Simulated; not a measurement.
# WO2F: bonding charge in real space, part 3 of 4

For WO2F at its listed geometry, this session asks how the density differs from that of free atoms, which states sit where, how expansion changes the bonding charge, where a hole goes and how the functional moves the density.

DFT r2SCAN, scalar-relativistic, plane waves, PAW. The steps go on from the part before.

### 6 Removing 0.2 electron a cell

A uniform background keeps the cell neutral, and the atoms stay fixed.

File input.yaml:

```yaml
crystal:
  lattice:
    - [3.0376111183, 0.0, -4.5878464746]
    - [0.0, -5.50585962, 0.0]
    - [-4.9761366182, 2.75292981, 0.0]
  atoms:
    - { symbol: W, position: [0.0, 0.0, 0.5], spin: 0.45 }
    - { symbol: W, position: [0.5, 0.5, 0.5], spin: 0.45 }
    - { symbol: O, position: [0.25101716, 0.770117, 0.51343266], spin: -0.03 }
    - { symbol: O, position: [0.24898284, 0.25668434, 0.48656734], spin: -0.03 }
    - { symbol: O, position: [0.75101716, 0.74331566, 0.51343266], spin: -0.03 }
    - { symbol: O, position: [0.74898284, 0.229883, 0.48656734], spin: -0.03 }
    - { symbol: F, position: [0.25, 0.26939849, 0.0], spin: 0.05 }
    - { symbol: F, position: [0.75, 0.73060151, 0.0], spin: 0.05 }
magnetization:
  spin_polarized: true
total_charge: 0.2
basis:
  ecutwfc: 500
  fft_grid_basis: typed
kpoints:
  mp_grid: { grid: [6, 6, 6] }
hamiltonian:
  xc: r2scan
  pseudopotentials: { kind: paw }
scf:
  occupations: { method: gaussian, width: 0.05 }
output:
  forces: true
  stress: true
  eigenvalues: true
  bader: true
  write_density: true
  volumetric_format: npy
  populations: true
```

Command:

```sh
$ dft run input.yaml --threads 2 --pin off --max-ram 4096MiB --backend cpu --events-out ev --progress --plain --runs-dir out
```

The log of the run:

```text
Warning: RAYON_NUM_THREADS=2 ignored (pool sized by the plan → 2); use --threads N
Engine: dft, aarch64-unknown-linux-gnu
Pseudopotentials: kind: paw
Pseudopotential: W, paw, valence charge 14, recommended cutoff 500 eV (meta_gga), W.paw
Pseudopotential: O, paw, valence charge 6, recommended cutoff 500 eV (meta_gga), O.paw
Pseudopotential: F, paw, valence charge 7, recommended cutoff 500 eV (meta_gga), F.paw
Functional definition: r2SCAN
  parameter k0 = 0.174
  parameter k1 = 0.065
  parameter a1 = 4.9479
  exchange = r2scan_x(k0 = k0, k1 = k1, a1 = a1)
  correlation = r2scan_c
Crystal: 8 atoms, lattice volume = 125.697 Å³
Basis set: ecut = 500 eV, 3199 PW (Γ), exchange–correlation on 180×180×180 points (64 copies of the dense FFT grid, shifted against one another)
Bands: 42, of which v1, the nominal top of the filled ones, is band 33 counted from 1 (32 counted from 0)
Symmetry: 4 space group operations
Space group: C2/c (ITA 15), of the structure as read, at distance tolerance 5.0e-5 Å
Magnetic group: BNS 15.85 (UNI 92), of the structure as read, at distance tolerance 5.0e-5 Å
k-points: 68 of 216
Non-local potential: W, projectors of the file, l = 0: 3, l = 1: 2, l = 2: 2, l = 3: 1
Non-local potential: O, projectors of the file, l = 0: 2, l = 1: 2, l = 2: 1
Non-local potential: F, projectors of the file, l = 0: 2, l = 1: 2, l = 2: 1
PAW form: soft (Blöchl's): semilocal exchange-correlation on the pseudo side does not see the compensation charge
PAW frozen core: W, regenerated for the run's functional (the file was generated under x = pbe(κ = 0.804, μ = 0.2195149727645171), c = pbe(β = 0.06672455060314922))
PAW frozen core: O, regenerated for the run's functional (the file was generated under x = pbe(κ = 0.804, μ = 0.2195149727645171), c = pbe(β = 0.06672455060314922))
PAW frozen core: F, regenerated for the run's functional (the file was generated under x = pbe(κ = 0.804, μ = 0.2195149727645171), c = pbe(β = 0.06672455060314922))
PAW one-centre angular grid: W, 590 points (default); XC on 160 Gauss nodes
PAW one-centre angular grid: O, 302 points (default); XC on 160 Gauss nodes
PAW one-centre angular grid: F, 302 points (default); XC on 160 Gauss nodes
Initial density: superposition of atomic densities (chi_scale 0.1, normalization cell, long waves kept (reshape's long-wave potential 0.02 eV rms))
Starting moments: Σ|m| = 1.12 μB on 8 of 8 sites
Initial wavefunctions: pseudopotential atomic-orbital guess
Functional: x = r2scan, c = r2scan; τ floored in thin density (d = 2e-4 eV/Å³)
SCF iter   1: F=—  HF=-24680.530143 eV  |F-HF|=—  |Δ(HF+E_count)|=         —  Δρ=5.55e-2 (↑5.55e-2 ↓5.41e-2)  dr2=1.63e1  dr2_τ=2.48e-1  dr2_m=1.71e-2  M=0.504 μB ∫|m|=0.695 μB  β_m=0.70  ethr=3.10e-3  ⟨swp⟩=6.1  Hψ=22301  notcnv=0  defer=7
Mixer restart at iter 1: flushing history
preconditioner: auto → none  [metal: Δε(μ)=0.014 eV  Ē_g=12.216 eV  σ=0.050 eV  W_gap=0.16  n_scr=26 (ndim 8)  ℏωp=23.4 eV  f_vac=0.178  D(μ)=1.49/eV (n_scr^D=8)  sad-step TF]
SCF iter   2: F=—  HF=-24685.303119 eV  |F-HF|=—  |Δ(HF+E_count)|=    4.77e0  Δρ=3.22e-2 (↑3.22e-2 ↓3.15e-2)  dr2=7.40e0  dr2_τ=3.53e-2  dr2_m=3.07e-3  M=0.592 μB ∫|m|=0.720 μB  β_m=0.30  ethr=3.10e-3  ⟨swp⟩=2.0  Hψ=11079  notcnv=0  defer=350  κ⁻¹=1.0e0(r=1)
SCF iter   3: F=—  HF=-24690.149488 eV  |F-HF|=—  |Δ(HF+E_count)|=    4.85e0  Δρ=1.68e-2 (↑1.68e-2 ↓1.63e-2)  dr2=9.67e-1  dr2_τ=2.17e-2  dr2_m=5.59e-3  M=0.684 μB ∫|m|=0.758 μB  β_m=1.00  ethr=3.10e-3  ⟨swp⟩=3.2  Hψ=11235  notcnv=0  defer=306  κ⁻¹=6.2e-2(r=2)
SCF iter   4: F=—  HF=-24690.849867 eV  |F-HF|=—  |Δ(HF+E_count)|=   7.00e-1  Δρ=9.15e-3 (↑9.15e-3 ↓9.12e-3)  dr2=2.12e-1  dr2_τ=5.00e-3  dr2_m=2.35e-3  M=0.801 μB ∫|m|=0.859 μB  β_m=1.00  ethr=1.47e-3  ⟨swp⟩=3.0  Hψ=10888  notcnv=0  defer=312  κ⁻¹=1.5e-2(r=3)
SCF iter   5: F=—  HF=-24691.581153 eV  |F-HF|=—  |Δ(HF+E_count)|=         —  Δρ=1.23e-2 (↑1.23e-2 ↓1.09e-2)  dr2=3.66e-2  dr2_τ=1.91e-2  dr2_m=1.35e-1  M=1.673 μB ∫|m|=1.944 μB  β_m=1.00  ethr=3.22e-4  ⟨swp⟩=2.2  Hψ=10083  notcnv=0  defer=312
Mixer restart at iter 5: flushing history
SCF iter   6: F=—  HF=-24691.535198 eV  |F-HF|=—  |Δ(HF+E_count)|=   4.60e-2  Δρ=3.47e-3 (↑3.11e-3 ↓3.47e-3)  dr2=5.38e-2  dr2_τ=1.20e-3  dr2_m=7.53e-4  M=1.645 μB ∫|m|=1.948 μB  β_m=1.00  ethr=7.60e-5  ⟨swp⟩=2.9  Hψ=11921  notcnv=0  defer=309
SCF iter   7: F=—  HF=-24691.544925 eV  |F-HF|=—  |Δ(HF+E_count)|=   9.73e-3  Δρ=1.21e-3 (↑8.30e-4 ↓1.21e-3)  dr2=4.87e-3  dr2_τ=2.88e-4  dr2_m=1.16e-4  M=1.659 μB ∫|m|=1.975 μB  β_m=1.00  ethr=7.60e-5  ⟨swp⟩=2.0  Hψ=9659  notcnv=0  defer=308  κ⁻¹=1.0e0(r=1)
SCF iter   8: F=—  HF=-24691.548750 eV  |F-HF|=—  |Δ(HF+E_count)|=   3.82e-3  Δρ=6.66e-4 (↑5.63e-4 ↓6.66e-4)  dr2=9.51e-4  dr2_τ=2.27e-5  dr2_m=4.04e-5  M=1.672 μB ∫|m|=2.000 μB  β_m=1.00  ethr=7.39e-6  ⟨swp⟩=2.4  Hψ=9727  notcnv=0  defer=308  κ⁻¹=2.6e-2(r=2)
SCF iter   9: F=—  HF=-24691.549961 eV  |F-HF|=—  |Δ(HF+E_count)|=   1.21e-3  Δρ=3.43e-4 (↑3.37e-4 ↓3.43e-4)  dr2=2.00e-4  dr2_τ=6.55e-6  dr2_m=1.83e-6  M=1.679 μB ∫|m|=2.015 μB  β_m=1.00  ethr=1.45e-6  ⟨swp⟩=2.5  Hψ=9517  notcnv=0  defer=308  κ⁻¹=4.1e-3(r=3)
SCF iter  10: F=—  HF=-24691.550273 eV  |F-HF|=—  |Δ(HF+E_count)|=   3.12e-4  Δρ=1.52e-4 (↑1.52e-4 ↓1.27e-4)  dr2=2.74e-5  dr2_τ=1.07e-6  dr2_m=2.64e-6  M=1.681 μB ∫|m|=2.020 μB  β_m=1.00  ethr=3.04e-7  ⟨swp⟩=2.4  Hψ=10093  notcnv=0  defer=308  κ⁻¹=3.2e-4(r=4)
SCF iter  11: F=—  HF=-24691.550333 eV  |F-HF|=—  |Δ(HF+E_count)|=   6.08e-5  Δρ=4.94e-5 (↑4.94e-5 ↓4.64e-5)  dr2=1.78e-6  dr2_τ=1.66e-7  dr2_m=1.09e-6  M=1.680 μB ∫|m|=2.015 μB  β_m=1.00  ethr=4.16e-8  ⟨swp⟩=2.0  Hψ=9662  notcnv=0  defer=308  κ⁻¹=5.9e-5(r=5)
SCF iter  12: F=—  HF=-24691.550339 eV  |F-HF|=—  |Δ(HF+E_count)|=   5.82e-6  Δρ=1.18e-5 (↑1.17e-5 ↓1.18e-5)  dr2=2.42e-7  dr2_τ=6.78e-9  dr2_m=1.89e-8  M=1.679 μB ∫|m|=2.012 μB  β_m=1.00  ethr=2.71e-9  ⟨swp⟩=2.0  Hψ=10178  notcnv=0  defer=308  κ⁻¹=7.2e-6(r=6)
SCF iter  13: F=—  HF=-24691.550338 eV  |F-HF|=—  |Δ(HF+E_count)|=   1.04e-6  Δρ=7.03e-6 (↑6.68e-6 ↓7.03e-6)  dr2=5.63e-8  dr2_τ=3.28e-9  dr2_m=1.21e-8  M=1.679 μB ∫|m|=2.012 μB  β_m=1.00  ethr=3.68e-10  ⟨swp⟩=2.0  Hψ=9237  notcnv=0  defer=308  κ⁻¹=8.1e-7(r=7)
SCF iter  14: F=—  HF=-24691.550338 eV  |F-HF|=—  |Δ(HF+E_count)|=   2.11e-7  Δρ=5.41e-6 (↑4.91e-6 ↓5.41e-6)  dr2=1.98e-8  dr2_τ=2.30e-9  dr2_m=1.53e-8  M=1.680 μB ∫|m|=2.013 μB  β_m=1.00  ethr=8.56e-11  ⟨swp⟩=9.5  Hψ=24661  notcnv=0  κ⁻¹=1.5e-7(r=8)
SCF iter  15: F=-24691.550338 eV  HF=-24691.550338 eV  |F-HF|=3.13e-10  |Δ(HF+E_count)|=   6.10e-8  Δρ=1.18e-6 (↑1.18e-6 ↓9.51e-7)  dr2=2.09e-9  dr2_τ=3.91e-11  dr2_m=7.30e-11  M=1.680 μB ∫|m|=2.013 μB  ethr=3.01e-11  ⟨swp⟩=4.0  Hψ=16762  notcnv=0
SCF 1 converged in 15 iterations: F = -24691.550338 eV  dr2 = 2.09e-9
this state was not tested for a lower state beside it, because the mixer in use, unlike msr1, does not test its closes by its own steps (another_mixer; see scf.mixing.algorithm and scf.lower_state_search)
SCF converged after 15 iterations
Magnetization: 1.6797 μB (33.7399 up, 32.0601 down)
Absolute magnetization: 2.0154 μB (∫|ρ↑−ρ↓|, with the PAW one-centre terms)
Spin contamination: 0.0261 ħ² per cell (⟨S²⟩ above its minimum at these occupations)
Per-site moments (μB) at R_I (Å): [(0.3925670183995698, 0.772505601441931), (0.39256701839956953, 0.7725056014419311), (-0.03525583869470089, 0.7725056014419311), (-0.035255838694700926, 0.7725056014419311), (-0.03525583869470092, 0.7725056014419311), (-0.03525583869470091, 0.772505601441931), (0.04277830980112013, 0.8568899795437972), (0.04277830980112015, 0.8568899795437972)]
Free energy (F): -24691.550338 eV
Harris-Foulkes:  -24691.550338 eV  (|F-HF|=3.13e-10)
Internal energy: -24691.548008 eV  (E = F + TS)
E sigma→0 (E₀):  -24691.549173 eV
Entropy (-TS):   -0.002330 eV (-0.291 meV/atom)
Fermi energy:    6.158306 eV
--- Per-component energies (eV) ---
  E_band       = -885.814536
  E_kinetic    = 1996.023588
  E_local      = -6223.672873  (includes V_loc(G=0)·N_el)
  E_nonlocal   = 332.455577
  E_hartree    = 2322.076760
  E_xc         = -937.633733
  E_vxc        = -1157.141967  (∫ρ·V_xc dr)
  E_paw        = -18228.770253  (= ΣΔE_a)
  E_vpaw       = -548.347844  (= ΣTr[D̂ρ^β])
  E_aug_tail   = 0.006087  (compensation charges beyond the density's cutoff)
  E_vtau       = 70.708513  (kinetic-family band-sum trace: ∫τ·v_τ [+ j·A + Jᵃ·Aᵃ] dr)
  E_ewald      = -3950.666716
  E_core_change = -1.366444  (= ΣΔE_core)
  E_smearing   = -0.002330  (= −TS)
  E_closure    = 0.000000  (closes the sum)
  E_deformation_potential = 2.464711  (in the stress; not in F)
  Σ components = -24691.550338   (vs F -24691.550338, Δ=0.00e0)
--- Forces (eV/Å), atoms counted from 1 ---
  atom   1  W      0.00000000     0.00000000     0.00000000
  atom   2  W     -0.00000000     0.00000000     0.00000000
  atom   3  O      0.30001496     0.47094495    -0.28584326
  atom   4  O     -0.30001496     0.47094495     0.28584326
  atom   5  O      0.30001496    -0.47094495    -0.28584326
  atom   6  O     -0.30001496    -0.47094495     0.28584326
  atom   7  F      0.00000000     0.07509976     0.00000000
  atom   8  F      0.00000000    -0.07509976     0.00000000
  max |Σ_I F_I| component: 5.55e-17 eV/Å
--- Stress (GPa, compression-positive) ---
      -11.019174       0.000000       2.505034
        0.000000     -14.959160       0.000000
        2.505012       0.000000     -12.990178
  P = ⅓ Tr σ = -12.9895 GPa (-129.895 kbar)
--- Band table (eV; the first three rows and the last of 136) ---
  k-point 0 ↑: bands = ["-72.3801", "-72.3795", "-36.1455", "-36.1016", "-35.9804", "-35.9783", "-35.8603", "-35.8582", "-20.6337", "-20.1922", "-14.6809", "-14.2117", "-13.0718", "-13.0713", "-3.5835", "-2.6166", "-2.2828", "-1.5537", "-1.5515", "-1.5220", "-0.8013", "-0.2850", "-0.2776", "1.7188", "1.7325", "2.0227", "2.0488", "2.3436", "2.9975", "3.2059", "3.2152", "3.7687", "4.5708", "4.5860", "5.6507", "7.4252", "8.4167", "8.4424", "9.4460", "9.6793", "10.7848", "12.2163"]
  k-point 1 ↑: bands = ["-72.3801", "-72.3795", "-36.1332", "-36.1142", "-35.9806", "-35.9785", "-35.8602", "-35.8581", "-20.5308", "-20.3007", "-14.6805", "-14.2096", "-13.0755", "-13.0750", "-3.1058", "-2.6291", "-2.2860", "-2.1059", "-1.3491", "-1.3469", "-0.8170", "-0.4048", "-0.3997", "1.6470", "1.6679", "1.8265", "1.8326", "2.1426", "2.9583", "3.2085", "3.2177", "3.7729", "4.8697", "4.8745", "5.6555", "8.2852", "8.3134", "8.4354", "9.4441", "9.6762", "11.0752", "11.1535"]
  k-point 2 ↑: bands = ["-72.3800", "-72.3796", "-36.1391", "-36.1083", "-35.9809", "-35.9787", "-35.8600", "-35.8578", "-20.5106", "-20.3181", "-14.6804", "-14.2054", "-13.0829", "-13.0824", "-3.1791", "-2.5914", "-2.2963", "-2.0155", "-0.8564", "-0.8067", "-0.7982", "-0.6170", "-0.6155", "1.2150", "1.2152", "1.5885", "1.5998", "1.8699", "2.8801", "3.2141", "3.2230", "3.7768", "5.4107", "5.4250", "5.6727", "8.1472", "8.1716", "9.2097", "9.4555", "9.6737", "10.0390", "11.9047"]
  k-point 67 ↓: bands = ["-71.9229", "-71.9228", "-35.5436", "-35.5434", "-35.3161", "-35.2884", "-35.1442", "-35.1441", "-20.4344", "-20.2197", "-14.4821", "-14.4799", "-13.1831", "-13.1754", "-3.0603", "-2.3901", "-2.3777", "-2.0182", "-1.1486", "-0.6535", "-0.3594", "-0.1872", "1.0906", "1.0986", "1.4098", "1.9071", "1.9411", "2.0248", "2.3366", "2.4257", "2.4348", "2.5080", "6.3312", "6.8493", "8.8145", "8.8369", "8.9261", "9.0256", "9.2740", "10.1834", "11.9093", "12.6636"]
--- Löwdin populations: 8 sites ---
  site symbol       q [e]    m [muB]
     0      W     12.0826     0.8759
     1      W     12.0826     0.8759
     2      O      6.6139    -0.0463
     3      O      6.6139    -0.0463
     4      O      6.6139    -0.0463
     5      O      6.6139    -0.0463
     6      F      7.4493     0.0387
     7      F      7.4493     0.0387
  spilling = 0.004264 (of n_electrons = 65.800000)
--- Bader charges: 8 sites ---
  site symbol  charge [e]  shift [e]    m [muB]
     0      W      2.9397     0.0037     0.7824
     1      W      2.9397     0.0037     0.7824
     2      O     -1.0650     0.0019    -0.0041
     3      O     -1.0650     0.0019    -0.0041
     4      O     -1.0650     0.0019    -0.0041
     5      O     -1.0650     0.0019    -0.0041
     6      F     -0.7097     0.0001     0.0657
     7      F     -0.7097     0.0001     0.0657
  estimated error of the sums over rays = 2.4e-4 e
```

Wall time 3.7 min (2 threads of Arm Neoverse N1, shared host); peak memory 1.2 GiB.

Change of density for each electron removed.

Density after less before, for each carrier, in a lattice plane of the grid's cell (edges 5.50 and 5.51 Å, at 0.500 of the third edge), which holds W and O.

Values in 10⁻³ per Å³, 12 rows by 12 columns:
```
 21.88   7.66   3.68  -4.14  -7.70  -4.61  -2.60  -4.05  -6.60  -1.99  14.97  25.91
 21.24   4.71  -1.49  18.27  -8.67  -7.21  -4.16  -7.17 -10.42  -2.42   5.38  14.41
  0.01  -3.62  16.85 -17.49   0.06  -2.07   0.01  -3.62  16.85 -17.49   0.06  -2.07
 -4.16  -7.17 -10.42  -2.42   5.38  14.41  21.24   4.71  -1.49  18.27  -8.67  -7.21
 -2.60  -4.05  -6.60  -1.99  14.97  25.91  21.88   7.66   3.68  -4.14  -7.70  -4.61
 -2.19  -2.67  -4.09  -0.07  21.51  22.26 -21.87  22.26  21.51  -0.07  -4.09  -2.67
 -2.60  -4.61  -7.70  -4.14   3.68   7.66  21.88  25.91  14.97  -1.99  -6.60  -4.05
 -4.16  -7.21  -8.67  18.27  -1.49   4.71  21.24  14.41   5.38  -2.42 -10.42  -7.17
  0.01  -2.07   0.06 -17.49  16.85  -3.62   0.01  -2.07   0.06 -17.49  16.85  -3.62
 21.24  14.41   5.38  -2.42 -10.42  -7.17  -4.16  -7.21  -8.67  18.27  -1.49   4.71
 21.88  25.91  14.97  -1.99  -6.60  -4.05  -2.60  -4.61  -7.70  -4.14   3.68   7.66
-21.87  22.26  21.51  -0.07  -4.09  -2.67  -2.19  -2.67  -4.09  -0.07  21.51  22.26
```
Columns run along the first of these edges and rows up along the second, over one cell in 12 and 12 even steps from the bottom left corner. Atoms in the plane (fractional): W at (0.00, 1.00), W at (0.50, 0.50), O at (0.25, 0.77), O at (0.25, 0.26), O at (0.75, 0.74), O at (0.75, 0.23).

> Describe the change of density.

- In space (atomic cells sized by Bader volumes, not orbital character) the change of density that the hole brings, screening included, divides as O about 50 %, W about 30 % and F about 20 %; this need not match the band edge's orbital character.
- Outside the cores it is densest at the edge of the W core regions.
- Screening moves a further 0.1 e the other way for each carrier.
- The cell's moment goes from 1.96 to 1.68 μB.

(Part 3 of 4 ends here.)
